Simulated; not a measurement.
# SiF on P (001), part 3 of 3

The task, for P: compare the adsorption sites of SiF.

DFT PBEsol, scalar-relativistic, plane waves, PAW. Earlier steps stand in the parts before.

## 6. SiF put at a bridge (P-P) site

input.yaml reads:

```yaml
crystal:
  lattice:
    - [3.3174145446, 0.0, 0.0]
    - [-1.6587072723, 5.1453562257, 0.0]
    - [0.0, 0.0, 26.2340286018]
  atoms:
    - { symbol: P, position: [0.8947174926, 0.7894349852, 0.3240066605] }
    - { symbol: P, position: [0.3947174926, 0.7894349852, 0.3806832838] }
    - { symbol: P, position: [0.6052825074, 0.2105650148, 0.404001474] }
    - { symbol: P, position: [0.0694122264, 0.1381482299, 0.4615653306] }
    - { symbol: P, position: [0.8300705599, 0.6578428186, 0.4541805427] }
    - { symbol: P, position: [0.265241179, 0.5276566235, 0.5058708729] }
    - { symbol: Si, position: [0.765241179, 0.0276566235, 0.5356032488] }
    - { symbol: F, position: [0.7346494412, -0.0688489328, 0.5946868164] }
basis:
  ecutwfc: 420
kpoints:
  mp_grid: { grid: [9, 6, 1] }
hamiltonian:
  xc: pbesol
scf:
  occupations: { method: gaussian, width: 0.1 }
output:
  forces: true
  eigenvalues: true
  write_density: true
  write_potential: true
  elf: true
  volumetric_format: npy
relax:
  adjacent_minimum: "off"
  f_tol: 0.03
  max_steps: 70
  constraints: [{ sites: [0, 1, 2] }]
efield:
  axis: 3
  dipole_correction: true
  ramp_width: 0.04
```

Command:

```console
$ dft run input.yaml --threads 2 --pin off --max-ram 5120MiB --backend cpu --events-out ev --progress --plain --runs-dir out
```

The log of the run:

```text
[... 215 lines left out ...]
SCF 17 converged in 6 iterations: F = -5861.121977 eV  dr2 = 3.08e-8
relax step  17: F+E_penalty+E_count = -5861.12197669 eV  Δ(F+E_penalty+E_count) = -2.184e-3 eV  max|allowed force component| = 1.069e-2 eV/Å  Δτ_max = 0.0371 Å  (6 SCF iters, accepted)
WARN: The output density's exchange-correlation potential varies sharply where the density is thin. Do not read a vacuum level from v_tot or v_xc, or from such a field of the output density. On a cell that repeats whose density bears no net charge and no dipole along the vacuum's axis use v_es (v_loc + v_h of the components); under efield.dipole_correction with no amplitude use v_es + v_field, which holds any external_charges[].barrier, or the levels of the report's work_function block, which leave it out; under a non-zero efield.amplitude the vacuum is tilted and has no level; on a cell that repeats and bears such a dipole with no correction it is tilted too, and efield.dipole_correction with no amplitude gives each side of its ramp a level where efield: is served; in a cell that repeats whose density bears a net charge (total_charge, or a fill off its count) it is curved and has none; of a slab under crystal.periodic whose density bears no net charge use v_es, which has a level on each side, short of where the two are joined; of another it falls or rises all the way out and has none; of a slab beside external_charges read slab_vacuum_level instead, which it has where they leave it neutral. The grid or the basis barely resolves most such structure, and the values can differ between equally converged runs; as a rule a tighter scf.convergence.dr2_threshold does not remove it. Where the density itself ripples (under the LDA too) a higher basis.ecutwfc lessens it. The files hold the spikes' plane waves up to the density's cutoff. Files: v_tot_of_output_density and the like, and their columns of v_z.tsv (output.write_potential); v_xc_of_output_density and the like, and their columns of v_comp_z.tsv (output.write_potential_components). Measured: with its Gaussian average of σ = 0.25 Å subtracted twice, the exchange-correlation potential is over 0.1 eV at 149 of the grid points where the equally averaged density (valence and model cores) is under 1e-3 e/Å³, and 0.236 eV at the most among them, at an averaged density of 9.4e-4 e/Å³. The input density's (outcome.potential() and, of a run that writes arrays, v_tot and v_xc) is over 0.1 eV, so measured, at 153 points of its own thin density, 0.238 eV at the most. See output.write_potential in the manual, Limitations
SCF converged after 6 iterations
Free energy (F): -5861.121977 eV
Harris-Foulkes:  -5861.121977 eV  (|F-HF|=4.60e-8)
Internal energy: -5861.115179 eV  (E = F + TS)
E sigma→0 (E₀):  -5861.118578 eV
Entropy (-TS):   -0.006798 eV (-0.850 meV/atom)
Fermi energy:    -1.375182 eV
Dipole field:    D = 0.000082 V/Å  (p = 0.000204 e·Å, saw-weighted, corrected)
Work function:   Φ+ = 5.2853 eV   Φ− = 5.2875 eV
Levels:          The Fermi level and band energies are counted from a zero that moves with the ramp; work functions are not
--- Per-component energies (eV) ---
  E_band       = -353.170672
  E_kinetic    = 665.747353
  E_local      = -20099.665750  (includes V_loc(G=0)·N_el)
  E_nonlocal   = 303.004401
  E_hartree    = 9700.374111
  E_xc         = -497.274003
  E_vxc        = -509.607153  (∫ρ·V_xc dr)
  E_paw        = -4016.433790  (= ΣΔE_a)
  E_vpaw       = -113.394072  (= ΣTr[D̂ρ^β])
  E_aug_tail   = 0.002051  (compensation charges beyond the density's cutoff)
  E_efield     = 0.000000  (sawtooth field / dipole correction)
  E_vefield    = -0.000569  (∫n·V_field dr)
  E_ewald      = 8082.779868
  E_core_change = 0.350580  (= ΣΔE_core)
  E_smearing   = -0.006798  (= −TS)
  E_closure    = -0.000000  (closes the sum)
  Σ components = -5861.121977   (vs F -5861.121977, Δ=0.00e0)
--- Forces (eV/Å), atoms counted from 1 ---
  atom   1  P     -0.01438559     0.02888714     1.21908210
  atom   2  P     -0.07256874    -0.04561471    -1.30858289
  atom   3  P      0.08450939     0.00953363     0.08852857
  atom   4  P      0.00007948    -0.00246829    -0.01048558
  atom   5  P     -0.00595605     0.00697046    -0.00031629
  atom   6  P      0.00858513     0.00369106    -0.00449120
  atom   7  Si     0.00109572     0.00545161     0.01069098
  atom   8  F     -0.00130830    -0.00645847     0.00552675
  max |Σ_I F_I| component: 5.10e-5 eV/Å
--- Band table (eV; the first three rows and the last of 28) ---
  k-point 0: bands = ["-26.5878", "-17.1243", "-15.1852", "-13.9668", "-11.1303", "-10.4127", "-9.4360", "-8.6540", "-7.8920", "-7.6754", "-7.0844", "-6.1024", "-5.4582", "-4.9998", "-4.5948", "-4.1432", "-3.4875", "-3.3689", "-2.6577", "-1.8934", "-0.6514", "-0.0864", "0.1548", "0.8297", "1.0939", "1.3833", "2.0146", "2.3627", "3.1027"]
[... 3 lines left out ...]
--- Relaxed structure (17 steps of the walk, 16 accepted, 0 SCFs on fresh bases) ---
  F+E_penalty+E_count = -5861.12197669 eV   max|allowed force component| = 1.069e-2 eV/Å
  atoms:
    - { symbol: P, position: [0.8947174925999999, 0.7894349851999999, 0.32400666049999993] }
    - { symbol: P, position: [0.39471749259999994, 0.7894349851999999, 0.38068328379999994] }
    - { symbol: P, position: [0.6052825074000001, 0.21056501479999998, 0.40400147399999997] }
    - { symbol: P, position: [0.07004819491358955, 0.144691683784216, 0.45981325265767276] }
    - { symbol: P, position: [0.8391933634767731, 0.7132493017884435, 0.46843685036129024] }
    - { symbol: P, position: [0.34131926163002996, 0.7209445879157017, 0.5259860709199679] }
    - { symbol: Si, position: [0.8757091374611801, 0.2833537719845526, 0.5390299284132303] }
    - { symbol: F, position: [1.0534567205415288, 0.17627671378037982, 0.5893579877016473] }
```

Wall time 3.3 min (2 threads of Intel Xeon 6975P-C (Granite Rapids), shared host); peak memory 0.81 GiB.

Over 17 steps the energy fell by 1.255 eV, and no atom moved more than 1.43 Å.

This gives work function 5.29 eV.

Density in a lattice plane of the grid's cell (edges 5.41 and 26.23 Å, at 0.876 of the third edge), which holds P and Si.

Values in e/Å³, 12 rows by 6 columns:
```
0.00 0.00 0.00 0.00 0.00 0.00
0.00 0.00 0.00 0.00 0.00 0.00
0.00 0.00 0.00 0.00 0.00 0.00
0.00 0.00 0.00 0.00 0.00 0.00
0.26 2.19 0.22 0.04 0.01 0.01
0.21 0.45 0.28 0.19 0.56 0.37
0.17 0.57 0.42 0.10 0.16 0.13
0.25 0.03 0.02 0.08 0.64 0.33
0.01 0.00 0.00 0.00 0.01 0.02
0.00 0.00 0.00 0.00 0.00 0.00
0.00 0.00 0.00 0.00 0.00 0.00
0.00 0.00 0.00 0.00 0.00 0.00
```
Columns run along the first of these edges and rows up along the second, over one cell in 6 and 12 even steps from the bottom left corner. Atoms in the plane (fractional): P at (0.79, 0.32), P at (0.71, 0.47), Si at (0.28, 0.54).

ELF in the same plane.

Ten even steps from ' ' (0.00) to '@' (0.95):
```
            
            
            
            
            
            
            
**%%::      
  --==**..  
--%%++::**==
##%%==++##%%
..**%%..    
++..::..**++
@@..  ##@@@@
--    ..++**
            
            
            
            
            
```
Columns run along the first of these edges and rows up along the second, over one cell in 6 and 20 even steps from the bottom left corner. Atoms in the plane (fractional): P at (0.79, 0.32), P at (0.71, 0.47), Si at (0.28, 0.54).

Both are smooth fields of the valence electrons: close to the nuclei they are not physical.

Maxima of ELF outside the ion cores: 0.97 beside P, off the lines to its neighbours, 0.9 Å from P; 0.96 in the shell around Si, 0.9 Å from Si; 0.96 beside Si, off the lines to its neighbours, 0.8 Å from Si.

## 7. Adsorption of SiF: the sites compared

E_ads = E(slab + SiF) − E(slab) − E(free SiF), negative where bound. The free SiF was computed alone in a box, spin-polarised where it has unpaired electrons: -1419.493 eV. Places are fractions of a and b; there is one adsorbate per 17.1 Å². Heights count from the highest slab atom, and bonded means within 1.25 times the sum of covalent radii.

| start | ends at | E_ads (eV) | height (Å) | shortest contact (Å) | Δφ, top (eV) | Δ dipole (e·Å) | in one piece |
| --- | --- | --- | --- | --- | --- | --- | --- |
| top (P) at (0.27, 0.53) | (0.41, 0.29), 2 bonded | -3.01 | 0.34 | Si–P 2.37 | +0.71 | -0.075 | yes |
| hollow (nearest P) at (0.60, 0.19) | (0.88, 0.28), 2 bonded | -3.02 | 0.34 | Si–P 2.37 | +0.69 | -0.074 | yes |
| bridge (P-P) at (0.77, 0.03) | (0.88, 0.28), 2 bonded | -3.02 | 0.34 | Si–P 2.37 | +0.69 | -0.074 | yes |

## 8. Results

The summary covers parts 1 to 3.

| quantity | value |
| --- | --- |
| SiF: lowest end | E_ads -3.02 eV, from the hollow (nearest P) start, 2 bonded, 0.34 Å high |

In words: The strongest binding of SiF is 3.02 eV, a strong chemical bond; the ends span 0.01 eV. On the way to the lowest end the anchoring atom slid 0.9 Å from where it was put. The surface itself gives way, with a slab atom moving 1.1 Å. It raises the work function by 0.69 eV, as a dipole layer with its negative end outwards does. The slab runs have no spin polarisation, while the free adsorbate has its spin; a moment that survived on the surface would lower E_ads. The final runs have no spin polarisation, so a magnetic state may lie lower.
